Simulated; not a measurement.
Wanted: the native input for a run.

```
Task                : band structure
Functional          : r2SCAN
Potentials or basis : all-electron LAPW, scalar-relativistic
Cutoff              : 159 eV (chosen from the basis error)
Basis error allowed : 0.002 eV/atom
k mesh              : 6 × 6 × 6
Occupations         : fermi-dirac, width 0.05 eV
Spin                : no spin polarisation
```

Crystal: GaSb3.

```
Sb Ga
1.0
     0.00000    3.73060    3.73060
     3.73060    0.00000    3.73060
     3.73060    3.73060    0.00000
Sb Ga
3 1
Cartesian
  3.7306 3.7306 3.7306
  5.5959 5.5959 5.5959
  1.8653 1.8653 1.8653
  0.0000 0.0000 0.0000
```

The cell comes from a database or a generator and needn't be the stable form of this composition.

One way to write it, as run:

input.yaml

```yaml
crystal:
  lattice:
    - [0.0, 3.730595, 3.730595]
    - [3.730595, 0.0, 3.730595]
    - [3.730595, 3.730595, 0.0]
  atoms:
    - { symbol: Sb, position: [0.5, 0.5, 0.5] }
    - { symbol: Sb, position: [0.75, 0.75, 0.75] }
    - { symbol: Sb, position: [0.25, 0.25, 0.25] }
    - { symbol: Ga, position: [0.0, 0.0, 0.0] }
kpoints:
  mp_grid: { grid: [6, 6, 6] }
  band_path:
    path:
      - [0.0, 0.0, 0.0]
      - [0.5, 0.0, 0.5]
      - [0.5, 0.25, 0.75]
      - [0.375, 0.375, 0.75]
      - [0.0, 0.0, 0.0]
      - [0.5, 0.5, 0.5]
      - [0.625, 0.25, 0.625]
      - [0.5, 0.25, 0.75]
    npoints: 12
scf:
  occupations: { method: fermi_dirac, width: 0.05 }
hamiltonian:
  xc: r2scan
  pseudopotentials: { kind: all_electron, lapw: { basis_error: 0.002 } }
output:
  forces: true
  stress: true
  eigenvalues: true
```

Potentials or basis: all-electron LAPW, scalar-relativistic.

Run with:

```console
$ dft run input.yaml --threads 2 --pin off --max-ram 8192MiB --backend cpu --events-out ev --progress --plain --runs-dir out
```

Results of the run:

```
Pressure                : -1.5 GPa
Band gap along the path : none (metal or under the smearing width)
```

Caveat: spin-orbit coupling is left out, which moves the levels of the heavy elements.

Wall time 24 s on 2 threads of Arm Neoverse V2 (shared host), peak memory 0.47 GiB.
